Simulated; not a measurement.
# Ta: a two-dimensional strain map, part 2 of 2

This session takes Ta and sets out to strain the cell in the xy plane and along z independently.

DFT LDA, scalar-relativistic, plane waves, PAW. The steps go on from the part before.

### 8 p = 0.000, q = 0.030

File input.yaml:

```yaml
crystal:
  lattice:
    - [-1.65128, 1.65128, 1.7008184]
    - [1.65128, -1.65128, 1.7008184]
    - [1.65128, 1.65128, -1.7008184]
  atoms:
    - { symbol: Ta, position: [0.0, 0.0, 0.0] }
basis:
  ecutwfc: 420
kpoints:
  mp_grid: { grid: [20, 20, 20] }
hamiltonian:
  xc: lda
scf:
  occupations: { method: gaussian, width: 0.15 }
output:
  forces: true
  stress: true
  eigenvalues: true
```

The log of the run:

```text
[... 28 lines left out ...]
SCF 1 converged in 6 iterations: F = -9682.552276 eV  dr2 = 3.76e-10
SCF converged after 6 iterations
Free energy (F): -9682.552276 eV
Harris-Foulkes:  -9682.552276 eV  (|F-HF|=3.15e-10)
Internal energy: -9682.536881 eV  (E = F + TS)
E sigma→0 (E₀):  -9682.544579 eV
Entropy (-TS):   -0.015395 eV (-15.395 meV/atom)
Fermi energy:    17.677577 eV
--- Per-component energies (eV) ---
  E_band       = -115.970335
  E_kinetic    = 365.136487
  E_local      = -570.917546  (includes V_loc(G=0)·N_el)
  E_nonlocal   = 20.285760
  E_hartree    = 195.382456
  E_xc         = -216.337612
  E_vxc        = -203.440377  (∫ρ·V_xc dr)
  E_paw        = -8148.698028  (= ΣΔE_a)
  E_vpaw       = -117.800201  (= ΣTr[D̂ρ^β])
  E_aug_tail   = 0.000129  (compensation charges beyond the density's cutoff)
  E_ewald      = -1327.647430
  E_core_change = 0.258903  (= ΣΔE_core)
  E_smearing   = -0.015395  (= −TS)
  E_closure    = -0.000000  (closes the sum)
  Σ components = -9682.552276   (vs F -9682.552276, Δ=0.00e0)
--- Forces (eV/Å), atoms counted from 1 ---
  atom   1  Ta    -0.00000000    -0.00000000     0.00000000
  max |Σ_I F_I| component: 1.11e-31 eV/Å
--- Stress (GPa, compression-positive) ---
      -12.950463       0.000000      -0.000000
        0.000000     -12.950463      -0.000000
        0.000000       0.000000     -16.077893
  P = ⅓ Tr σ = -13.9929 GPa (-139.929 kbar)
--- Band table (eV; the first three rows and the last of 641) ---
  k-point 0: bands = ["-49.4648", "-15.4413", "-15.4361", "-15.4361", "9.9255", "18.2490", "18.2490", "18.5984", "21.2582", "21.7368", "31.9510"]
  k-point 1: bands = ["-49.4623", "-15.4644", "-15.4506", "-15.4367", "10.0359", "18.1744", "18.3561", "18.5730", "21.2667", "21.6200", "32.1446"]
  k-point 2: bands = ["-49.4550", "-15.5459", "-15.4774", "-15.4383", "10.3584", "17.9658", "18.4749", "18.6747", "21.2959", "21.3603", "32.7095"]
  k-point 640: bands = ["-49.2867", "-16.2349", "-16.1667", "-16.1667", "14.0008", "14.0875", "24.1489", "24.2699", "24.2699", "25.6079", "26.3422"]
```

Run time: 6.3 s. Hardware: 1 thread of an Arm CPU, shared host; peak memory 0.39 GiB.

### 9 Point p = 0.030, q = -0.030

input.yaml: that of step 8 with these lines changed.

```diff
@@ -2,5 +2,5 @@
   lattice:
-    - [-1.65128, 1.65128, 1.7008184]
-    - [1.65128, -1.65128, 1.7008184]
-    - [1.65128, 1.65128, -1.7008184]
+    - [-1.7008184, 1.7008184, 1.6017416]
+    - [1.7008184, -1.7008184, 1.6017416]
+    - [1.7008184, 1.7008184, -1.6017416]
   atoms:
```

The log of the run:

```text
Warning: RAYON_NUM_THREADS=1 ignored (pool sized by the plan → 1); use --threads N
[... 6 set-up lines as earlier in the session ...]
Crystal: 1 atoms, lattice volume = 18.534 Å³
Basis set: ecut = 420 eV, 357 PW (Γ)
Bands: 11, of which v1, the nominal top of the filled ones, is band 7 counted from 1 (6 counted from 0)
[... 2 set-up lines as earlier in the session ...]
k-points: 641 of 8000
[... 7 set-up lines as earlier in the session ...]
SCF iter   1: F=—  HF=-9682.544624 eV  |F-HF|=—  |Δ(HF+E_count)|=         —  Δρ=4.89e-3  dr2=3.26e-3  ethr=1.77e-3  ⟨swp⟩=5.1  Hψ=38691  notcnv=0
preconditioner: auto → none  [metal: Δε(μ)=0.007 eV  Ē_g=8.015 eV  σ=0.150 eV  W_gap=0.03  n_scr=0 (ndim 8)  ℏωp=19.3 eV  f_vac=0.000  D(μ)=1.46/eV (n_scr^D=16)]
SCF iter   2: F=—  HF=-9682.543589 eV  |F-HF|=—  |Δ(HF+E_count)|=   1.03e-3  Δρ=1.99e-3  dr2=3.20e-4  ethr=2.51e-5  ⟨swp⟩=1.5  Hψ=12776  notcnv=0
SCF iter   3: F=—  HF=-9682.543587 eV  |F-HF|=—  |Δ(HF+E_count)|=   2.40e-6  Δρ=4.71e-4  dr2=1.36e-5  ethr=2.46e-6  ⟨swp⟩=1.0  Hψ=6930  notcnv=0
SCF iter   4: F=—  HF=-9682.543588 eV  |F-HF|=—  |Δ(HF+E_count)|=   1.62e-6  Δρ=2.52e-5  dr2=4.47e-8  ethr=1.05e-7  ⟨swp⟩=1.1  Hψ=6995  notcnv=0
iter 5 did not close the SCF: its close was put off for the readings that it lacked (scf_convergence_deferred on its scf_iter line)
SCF iter   5: F=-9682.543588 eV  HF=-9682.543588 eV  |F-HF|=4.19e-9  |Δ(HF+E_count)|=   2.21e-8  Δρ=4.68e-6  dr2=5.03e-9  ethr=3.44e-10  ⟨swp⟩=2.6  Hψ=11575  notcnv=0
SCF iter   6: F=-9682.543588 eV  HF=-9682.543588 eV  |F-HF|=1.64e-10  |Δ(HF+E_count)|=   2.33e-9  Δρ=1.07e-6  dr2=2.11e-10  ethr=3.87e-11  ⟨swp⟩=2.6  Hψ=24741  notcnv=0
SCF 1 converged in 6 iterations: F = -9682.543588 eV  dr2 = 2.11e-10
SCF converged after 6 iterations
Free energy (F): -9682.543588 eV
Harris-Foulkes:  -9682.543588 eV  (|F-HF|=1.64e-10)
Internal energy: -9682.527325 eV  (E = F + TS)
E sigma→0 (E₀):  -9682.535457 eV
Entropy (-TS):   -0.016263 eV (-16.263 meV/atom)
Fermi energy:    17.709764 eV
--- Per-component energies (eV) ---
  E_band       = -115.699391
  E_kinetic    = 365.197250
  E_local      = -570.624076  (includes V_loc(G=0)·N_el)
  E_nonlocal   = 20.301087
  E_hartree    = 195.348873
  E_xc         = -216.356710
  E_vxc        = -203.464602  (∫ρ·V_xc dr)
  E_paw        = -8148.705612  (= ΣΔE_a)
  E_vpaw       = -117.807275  (= ΣTr[D̂ρ^β])
  E_aug_tail   = 0.000131  (compensation charges beyond the density's cutoff)
  E_ewald      = -1327.947172
  E_core_change = 0.258903  (= ΣΔE_core)
  E_smearing   = -0.016263  (= −TS)
  E_closure    = 0.000000  (closes the sum)
  Σ components = -9682.543588   (vs F -9682.543588, Δ=0.00e0)
--- Forces (eV/Å), atoms counted from 1 ---
  atom   1  Ta    -0.00000000     0.00000000    -0.00000000
  max |Σ_I F_I| component: 1.23e-32 eV/Å
--- Stress (GPa, compression-positive) ---
      -15.373412      -0.000000      -0.000000
       -0.000000     -15.373412       0.000000
        0.000000       0.000000     -10.021508
  P = ⅓ Tr σ = -13.5894 GPa (-135.894 kbar)
--- Band table (eV; the first three rows and the last of 641) ---
  k-point 0: bands = ["-49.4420", "-15.4185", "-15.4185", "-15.4049", "9.9409", "17.9113", "18.6619", "18.6619", "20.9761", "22.0092", "31.9792"]
  k-point 1: bands = ["-49.4396", "-15.4471", "-15.4179", "-15.4128", "10.0447", "17.9071", "18.6023", "18.7638", "20.8706", "21.9928", "32.0787"]
  k-point 2: bands = ["-49.4327", "-15.5293", "-15.4357", "-15.4162", "10.3476", "17.8785", "18.4344", "19.0668", "20.6236", "21.9505", "32.3376"]
  k-point 640: bands = ["-49.2644", "-16.2098", "-16.2098", "-16.0724", "13.9794", "14.1353", "24.1830", "24.1830", "24.4305", "25.6260", "25.6260"]
```

Wall time 7 s (1 thread of an Arm CPU, shared host); peak memory 0.39 GiB.

### 10 At p = 0.030, q = 0.000

input.yaml: that of step 9 with these lines changed.

```diff
@@ -2,5 +2,5 @@
   lattice:
-    - [-1.7008184, 1.7008184, 1.6017416]
-    - [1.7008184, -1.7008184, 1.6017416]
-    - [1.7008184, 1.7008184, -1.6017416]
+    - [-1.7008184, 1.7008184, 1.65128]
+    - [1.7008184, -1.7008184, 1.65128]
+    - [1.7008184, 1.7008184, -1.65128]
   atoms:
```

The log of the run:

```text
Warning: RAYON_NUM_THREADS=1 ignored (pool sized by the plan → 1); use --threads N
[... 6 set-up lines as earlier in the session ...]
Crystal: 1 atoms, lattice volume = 19.107 Å³
Basis set: ecut = 420 eV, 373 PW (Γ)
Bands: 11, of which v1, the nominal top of the filled ones, is band 7 counted from 1 (6 counted from 0)
[... 1 set-up line as earlier in the session ...]
Space group: I4/mmm (ITA 139), of the structure as read, at distance tolerance 2.7e-5 Å
k-points: 641 of 8000
[... 7 set-up lines as earlier in the session ...]
SCF iter   1: F=—  HF=-9682.496523 eV  |F-HF|=—  |Δ(HF+E_count)|=         —  Δρ=4.53e-3  dr2=2.89e-3  ethr=1.77e-3  ⟨swp⟩=5.1  Hψ=38463  notcnv=0
preconditioner: auto → none  [metal: Δε(μ)=0.004 eV  Ē_g=7.773 eV  σ=0.150 eV  W_gap=0.02  n_scr=0 (ndim 8)  ℏωp=19.0 eV  f_vac=0.000  D(μ)=1.42/eV (n_scr^D=12)]
SCF iter   2: F=—  HF=-9682.495642 eV  |F-HF|=—  |Δ(HF+E_count)|=   8.80e-4  Δρ=1.90e-3  dr2=2.85e-4  ethr=2.23e-5  ⟨swp⟩=1.7  Hψ=12985  notcnv=0
SCF iter   3: F=—  HF=-9682.495659 eV  |F-HF|=—  |Δ(HF+E_count)|=   1.70e-5  Δρ=4.70e-4  dr2=1.41e-5  ethr=2.19e-6  ⟨swp⟩=1.0  Hψ=6925  notcnv=0
SCF iter   4: F=—  HF=-9682.495662 eV  |F-HF|=—  |Δ(HF+E_count)|=   2.73e-6  Δρ=1.71e-5  dr2=2.40e-8  ethr=1.08e-7  ⟨swp⟩=1.1  Hψ=6970  notcnv=0
iter 5 did not close the SCF: its close was put off for the readings that it lacked (scf_convergence_deferred on its scf_iter line)
SCF iter   5: F=-9682.495662 eV  HF=-9682.495662 eV  |F-HF|=2.93e-9  |Δ(HF+E_count)|=   1.64e-8  Δρ=3.78e-6  dr2=3.40e-9  ethr=1.84e-10  ⟨swp⟩=2.5  Hψ=11921  notcnv=0
SCF iter   6: F=-9682.495662 eV  HF=-9682.495662 eV  |F-HF|=4.91e-11  |Δ(HF+E_count)|=   1.64e-9  Δρ=6.97e-7  dr2=7.76e-11  ethr=2.61e-11  ⟨swp⟩=2.5  Hψ=24808  notcnv=0
SCF 1 converged in 6 iterations: F = -9682.495662 eV  dr2 = 7.76e-11
SCF converged after 6 iterations
Free energy (F): -9682.495662 eV
Harris-Foulkes:  -9682.495662 eV  (|F-HF|=4.91e-11)
Internal energy: -9682.479752 eV  (E = F + TS)
E sigma→0 (E₀):  -9682.487707 eV
Entropy (-TS):   -0.015910 eV (-15.910 meV/atom)
Fermi energy:    17.083518 eV
--- Per-component energies (eV) ---
  E_band       = -124.086175
  E_kinetic    = 364.083841
  E_local      = -587.811368  (includes V_loc(G=0)·N_el)
  E_nonlocal   = 19.973150
  E_hartree    = 200.073911
  E_xc         = -215.923044
  E_vxc        = -202.911406  (∫ρ·V_xc dr)
  E_paw        = -8148.511375  (= ΣΔE_a)
  E_vpaw       = -117.568542  (= ΣTr[D̂ρ^β])
  E_aug_tail   = 0.000136  (compensation charges beyond the density's cutoff)
  E_ewald      = -1314.623907
  E_core_change = 0.258903  (= ΣΔE_core)
  E_smearing   = -0.015910  (= −TS)
  E_closure    = 0.000000  (closes the sum)
  Σ components = -9682.495662   (vs F -9682.495662, Δ=0.00e0)
--- Forces (eV/Å), atoms counted from 1 ---
  atom   1  Ta     0.00000000     0.00000000    -0.00000000
  max |Σ_I F_I| component: 7.40e-32 eV/Å
--- Stress (GPa, compression-positive) ---
      -19.434328       0.000000       0.000000
        0.000000     -19.434328      -0.000000
        0.000000       0.000000     -16.688218
  P = ⅓ Tr σ = -18.5190 GPa (-185.190 kbar)
--- Band table (eV; the first three rows and the last of 641) ---
  k-point 0: bands = ["-50.1435", "-16.1513", "-16.1513", "-16.1447", "9.4409", "17.5298", "17.8799", "17.8799", "20.5539", "21.0321", "31.3977"]
  k-point 1: bands = ["-50.1414", "-16.1770", "-16.1523", "-16.1511", "9.5431", "17.5193", "17.8183", "17.9798", "20.4490", "21.0251", "31.4909"]
  k-point 2: bands = ["-50.1352", "-16.2509", "-16.1744", "-16.1504", "9.8420", "17.4709", "17.6450", "18.2772", "20.2060", "21.0092", "31.7326"]
  k-point 640: bands = ["-49.9872", "-16.8544", "-16.8544", "-16.7917", "13.5707", "13.6479", "23.3579", "23.3579", "23.4747", "25.0023", "25.0023"]
```

Wall time 7 s (1 thread of an Arm CPU, shared host); peak memory 0.39 GiB.

### 11 p = 0.030, q = 0.030

input.yaml: that of step 10 with these lines changed.

```diff
@@ -2,5 +2,5 @@
   lattice:
-    - [-1.7008184, 1.7008184, 1.65128]
-    - [1.7008184, -1.7008184, 1.65128]
-    - [1.7008184, 1.7008184, -1.65128]
+    - [-1.7008184, 1.7008184, 1.7008184]
+    - [1.7008184, -1.7008184, 1.7008184]
+    - [1.7008184, 1.7008184, -1.7008184]
   atoms:
```

The log of the run:

```text
[... 28 lines left out ...]
SCF 1 converged in 6 iterations: F = -9682.425111 eV  dr2 = 8.55e-12
SCF converged after 6 iterations
Free energy (F): -9682.425111 eV
Harris-Foulkes:  -9682.425111 eV  (|F-HF|=1.09e-11)
Internal energy: -9682.409038 eV  (E = F + TS)
E sigma→0 (E₀):  -9682.417074 eV
Entropy (-TS):   -0.016074 eV (-16.074 meV/atom)
Fermi energy:    16.500489 eV
--- Per-component energies (eV) ---
  E_band       = -132.019614
  E_kinetic    = 363.072022
  E_local      = -604.592997  (includes V_loc(G=0)·N_el)
  E_nonlocal   = 19.683070
  E_hartree    = 204.779650
  E_xc         = -215.514895
  E_vxc        = -202.390385  (∫ρ·V_xc dr)
  E_paw        = -8148.336252  (= ΣΔE_a)
  E_vpaw       = -117.350780  (= ΣTr[D̂ρ^β])
  E_aug_tail   = 0.000145  (compensation charges beyond the density's cutoff)
  E_ewald      = -1301.758683
  E_core_change = 0.258903  (= ΣΔE_core)
  E_smearing   = -0.016074  (= −TS)
  E_closure    = -0.000000  (closes the sum)
  Σ components = -9682.425111   (vs F -9682.425111, Δ=0.00e0)
--- Forces (eV/Å), atoms counted from 1 ---
  atom   1  Ta    -0.00000000     0.00000000     0.00000000
  max |Σ_I F_I| component: 2.88e-31 eV/Å
--- Stress (GPa, compression-positive) ---
      -22.591116      -0.000000      -0.000000
        0.000000     -22.591116       0.000000
        0.000000      -0.000000     -22.591116
  P = ⅓ Tr σ = -22.5911 GPa (-225.911 kbar)
--- Band table (eV; the first three rows and the last of 256) ---
  k-point 0: bands = ["-50.8086", "-16.8432", "-16.8432", "-16.8432", "8.9734", "17.1668", "17.1668", "17.1668", "20.1128", "20.1128", "30.8563"]
  k-point 1: bands = ["-50.8067", "-16.8662", "-16.8505", "-16.8432", "9.0742", "17.1033", "17.1504", "17.2645", "20.0104", "20.1138", "30.9437"]
  k-point 2: bands = ["-50.8012", "-16.9327", "-16.8716", "-16.8434", "9.3693", "16.9251", "17.0835", "17.5553", "19.7757", "20.1207", "31.1687"]
  k-point 255: bands = ["-50.6713", "-17.4666", "-17.4666", "-17.4666", "13.1835", "13.1835", "22.5829", "22.5829", "22.5829", "24.4220", "24.4220"]
```

It took 3.1 s on 1 thread of an Arm CPU, shared host; peak memory 0.32 GiB.

### 12 Point p = -0.030, q = -0.015

input.yaml: that of step 11 with these lines changed.

```diff
@@ -2,5 +2,5 @@
   lattice:
-    - [-1.7008184, 1.7008184, 1.7008184]
-    - [1.7008184, -1.7008184, 1.7008184]
-    - [1.7008184, 1.7008184, -1.7008184]
+    - [-1.6017416, 1.6017416, 1.6265108]
+    - [1.6017416, -1.6017416, 1.6265108]
+    - [1.6017416, 1.6017416, -1.6265108]
   atoms:
```

The log of the run:

```text
[... 28 lines left out ...]
SCF 1 converged in 6 iterations: F = -9682.604191 eV  dr2 = 8.96e-12
SCF converged after 6 iterations
Free energy (F): -9682.604191 eV
Harris-Foulkes:  -9682.604191 eV  (|F-HF|=7.28e-12)
Internal energy: -9682.590126 eV  (E = F + TS)
E sigma→0 (E₀):  -9682.597158 eV
Entropy (-TS):   -0.014064 eV (-14.064 meV/atom)
Fermi energy:    19.946501 eV
--- Per-component energies (eV) ---
  E_band       = -85.486281
  E_kinetic    = 369.284250
  E_local      = -510.084438  (includes V_loc(G=0)·N_el)
  E_nonlocal   = 21.575700
  E_hartree    = 178.942805
  E_xc         = -217.885994
  E_vxc        = -205.412760  (∫ρ·V_xc dr)
  E_paw        = -8149.459666  (= ΣΔE_a)
  E_vpaw       = -118.734856  (= ΣTr[D̂ρ^β])
  E_aug_tail   = 0.000150  (compensation charges beyond the density's cutoff)
  E_ewald      = -1375.221836
  E_core_change = 0.258903  (= ΣΔE_core)
  E_smearing   = -0.014064  (= −TS)
  E_closure    = -0.000000  (closes the sum)
  Σ components = -9682.604191   (vs F -9682.604191, Δ=0.00e0)
--- Forces (eV/Å), atoms counted from 1 ---
  atom   1  Ta     0.00000000     0.00000000     0.00000000
  max |Σ_I F_I| component: 7.70e-34 eV/Å
--- Stress (GPa, compression-positive) ---
        8.053139       0.000000       0.000000
        0.000000       8.053139       0.000000
        0.000000       0.000000       5.895628
  P = ⅓ Tr σ = 7.3340 GPa (73.340 kbar)
--- Band table (eV; the first three rows and the last of 641) ---
  k-point 0: bands = ["-46.9362", "-12.7576", "-12.7547", "-12.7547", "11.8089", "20.5554", "20.5554", "20.7640", "24.0067", "24.3003", "34.7842"]
  k-point 1: bands = ["-46.9322", "-12.7955", "-12.7703", "-12.7553", "11.9337", "20.4711", "20.6780", "20.7385", "24.0109", "24.1584", "34.9974"]
  k-point 2: bands = ["-46.9207", "-12.9127", "-12.8069", "-12.7571", "12.2963", "20.2360", "20.6376", "21.0424", "23.8474", "24.0291", "35.4874"]
  k-point 640: bands = ["-46.6544", "-13.8293", "-13.7809", "-13.7809", "15.6442", "15.6951", "27.3329", "27.4058", "27.4058", "29.0865", "29.4771"]
```

It took 6.1 s on 1 thread of an Arm CPU, shared host; peak memory 0.38 GiB.

### 13 At p = -0.030, q = 0.015

input.yaml: that of step 12 with these lines changed.

```diff
@@ -2,5 +2,5 @@
   lattice:
-    - [-1.6017416, 1.6017416, 1.6265108]
-    - [1.6017416, -1.6017416, 1.6265108]
-    - [1.6017416, 1.6017416, -1.6265108]
+    - [-1.6017416, 1.6017416, 1.6760492]
+    - [1.6017416, -1.6017416, 1.6760492]
+    - [1.6017416, 1.6017416, -1.6760492]
   atoms:
```

The log of the run:

```text
Warning: RAYON_NUM_THREADS=1 ignored (pool sized by the plan → 1); use --threads N
[... 6 set-up lines as earlier in the session ...]
Crystal: 1 atoms, lattice volume = 17.200 Å³
Basis set: ecut = 420 eV, 337 PW (Γ)
Bands: 11, of which v1, the nominal top of the filled ones, is band 7 counted from 1 (6 counted from 0)
[... 2 set-up lines as earlier in the session ...]
k-points: 641 of 8000
[... 7 set-up lines as earlier in the session ...]
SCF iter   1: F=—  HF=-9682.609024 eV  |F-HF|=—  |Δ(HF+E_count)|=         —  Δρ=5.11e-3  dr2=3.33e-3  ethr=1.77e-3  ⟨swp⟩=5.1  Hψ=38903  notcnv=0
preconditioner: auto → none  [metal: Δε(μ)=0.004 eV  Ē_g=8.647 eV  σ=0.150 eV  W_gap=0.02  n_scr=0 (ndim 8)  ℏωp=20.0 eV  f_vac=0.000  D(μ)=1.30/eV (n_scr^D=12)]
SCF iter   2: F=—  HF=-9682.607828 eV  |F-HF|=—  |Δ(HF+E_count)|=   1.20e-3  Δρ=2.09e-3  dr2=3.30e-4  ethr=2.56e-5  ⟨swp⟩=1.5  Hψ=12904  notcnv=0
SCF iter   3: F=—  HF=-9682.607806 eV  |F-HF|=—  |Δ(HF+E_count)|=   2.16e-5  Δρ=4.78e-4  dr2=1.21e-5  ethr=2.54e-6  ⟨swp⟩=1.2  Hψ=7099  notcnv=0
SCF iter   4: F=—  HF=-9682.607807 eV  |F-HF|=—  |Δ(HF+E_count)|=   6.46e-7  Δρ=2.37e-5  dr2=3.82e-8  ethr=9.35e-8  ⟨swp⟩=1.3  Hψ=7238  notcnv=0
iter 5 did not close the SCF: its close was put off for the readings that it lacked (scf_convergence_deferred on its scf_iter line)
SCF iter   5: F=-9682.607807 eV  HF=-9682.607807 eV  |F-HF|=4.39e-9  |Δ(HF+E_count)|=   8.72e-9  Δρ=5.03e-6  dr2=4.95e-9  ethr=2.94e-10  ⟨swp⟩=2.3  Hψ=11393  notcnv=0
SCF iter   6: F=-9682.607807 eV  HF=-9682.607807 eV  |F-HF|=1.09e-10  |Δ(HF+E_count)|=   2.47e-9  Δρ=8.69e-7  dr2=1.35e-10  ethr=3.81e-11  ⟨swp⟩=2.7  Hψ=24877  notcnv=0
SCF 1 converged in 6 iterations: F = -9682.607807 eV  dr2 = 1.35e-10
SCF converged after 6 iterations
Free energy (F): -9682.607807 eV
Harris-Foulkes:  -9682.607807 eV  (|F-HF|=1.09e-10)
Internal energy: -9682.593297 eV  (E = F + TS)
E sigma→0 (E₀):  -9682.600552 eV
Entropy (-TS):   -0.014510 eV (-14.510 meV/atom)
Fermi energy:    19.285400 eV
--- Per-component energies (eV) ---
  E_band       = -94.371182
  E_kinetic    = 368.058593
  E_local      = -527.530916  (includes V_loc(G=0)·N_el)
  E_nonlocal   = 21.184063
  E_hartree    = 183.605313
  E_xc         = -217.437929
  E_vxc        = -204.842506  (∫ρ·V_xc dr)
  E_paw        = -8149.228441  (= ΣΔE_a)
  E_vpaw       = -118.451472  (= ΣTr[D̂ρ^β])
  E_aug_tail   = 0.000144  (compensation charges beyond the density's cutoff)
  E_ewald      = -1361.503027
  E_core_change = 0.258903  (= ΣΔE_core)
  E_smearing   = -0.014510  (= −TS)
  E_closure    = -0.000000  (closes the sum)
  Σ components = -9682.607807   (vs F -9682.607807, Δ=0.00e0)
--- Forces (eV/Å), atoms counted from 1 ---
  atom   1  Ta    -0.00000000     0.00000000     0.00000000
  max |Σ_I F_I| component: 4.93e-32 eV/Å
--- Stress (GPa, compression-positive) ---
        2.412644       0.000000      -0.000000
        0.000000       2.412644      -0.000000
       -0.000000      -0.000000      -3.324497
  P = ⅓ Tr σ = 0.5003 GPa (5.003 kbar)
--- Band table (eV; the first three rows and the last of 641) ---
  k-point 0: bands = ["-47.6695", "-13.5440", "-13.5372", "-13.5372", "11.2484", "19.7885", "19.7885", "20.3706", "22.9549", "23.7641", "33.6712"]
  k-point 1: bands = ["-47.6660", "-13.5739", "-13.5561", "-13.5383", "11.3710", "19.7018", "19.9076", "20.3370", "22.9682", "23.6283", "33.8860"]
  k-point 2: bands = ["-47.6557", "-13.6793", "-13.5909", "-13.5416", "11.7279", "19.4604", "20.2105", "20.2619", "23.0122", "23.3349", "34.5108"]
  k-point 640: bands = ["-47.4228", "-14.5741", "-14.4441", "-14.4441", "15.1235", "15.2715", "26.3261", "26.5311", "26.5311", "27.6324", "28.7725"]
```

Wall time 6.3 s (1 thread of an Arm CPU, shared host); peak memory 0.38 GiB.

### 14 The scan collected

Energy above the undisturbed cell in meV/atom; points alike by symmetry are filled in, and a dash was not computed:

| p \ q | -0.030 | -0.015 | 0.000 | 0.015 | 0.030 |
| --- | --- | --- | --- | --- | --- |
| -0.030 | 4.2 | -9.3 | -14.8 | -12.9 | -4.5 |
| -0.015 | – | – | – | – | – |
| 0.000 | -15.9 | – | 0.0 | – | 42.6 |
| 0.015 | – | – | – | – | – |
| 0.030 | 51.3 | – | 99.2 | – | 169.8 |

Pressure in GPa:

```
 p \ q  -0.030  -0.015  0.000  0.015  0.030
-0.030    11.2     7.3    3.8    0.5   -2.5
-0.015       –       –      –      –      –
 0.000    -2.9       –   -8.9      –  -14.0
 0.015       –       –      –      –      –
 0.030   -13.6       –  -18.5      –  -22.6
```

### 15 What came out

This closing draws on all 2 parts.

| quantity | value |
| --- | --- |
| highest point | 169.8 meV/atom at (p, q) = (0.030, 0.030) |
| lowest point away from the origin | -15.9 meV/atom at (0.000, -0.030) |

**Reading.** Of the points run, the lowest is (0.000, -0.030), 15.9 meV/atom below the undisturbed cell, which was taken as given and not relaxed at this level. At |p| = |q| = 0.030, points where p and q have the same sign cost 87.0 meV/atom on average, those of opposite sign 23.4: stretching in the plane is cheaper with a contraction along z. The runs treat Ta without spin-orbit coupling.
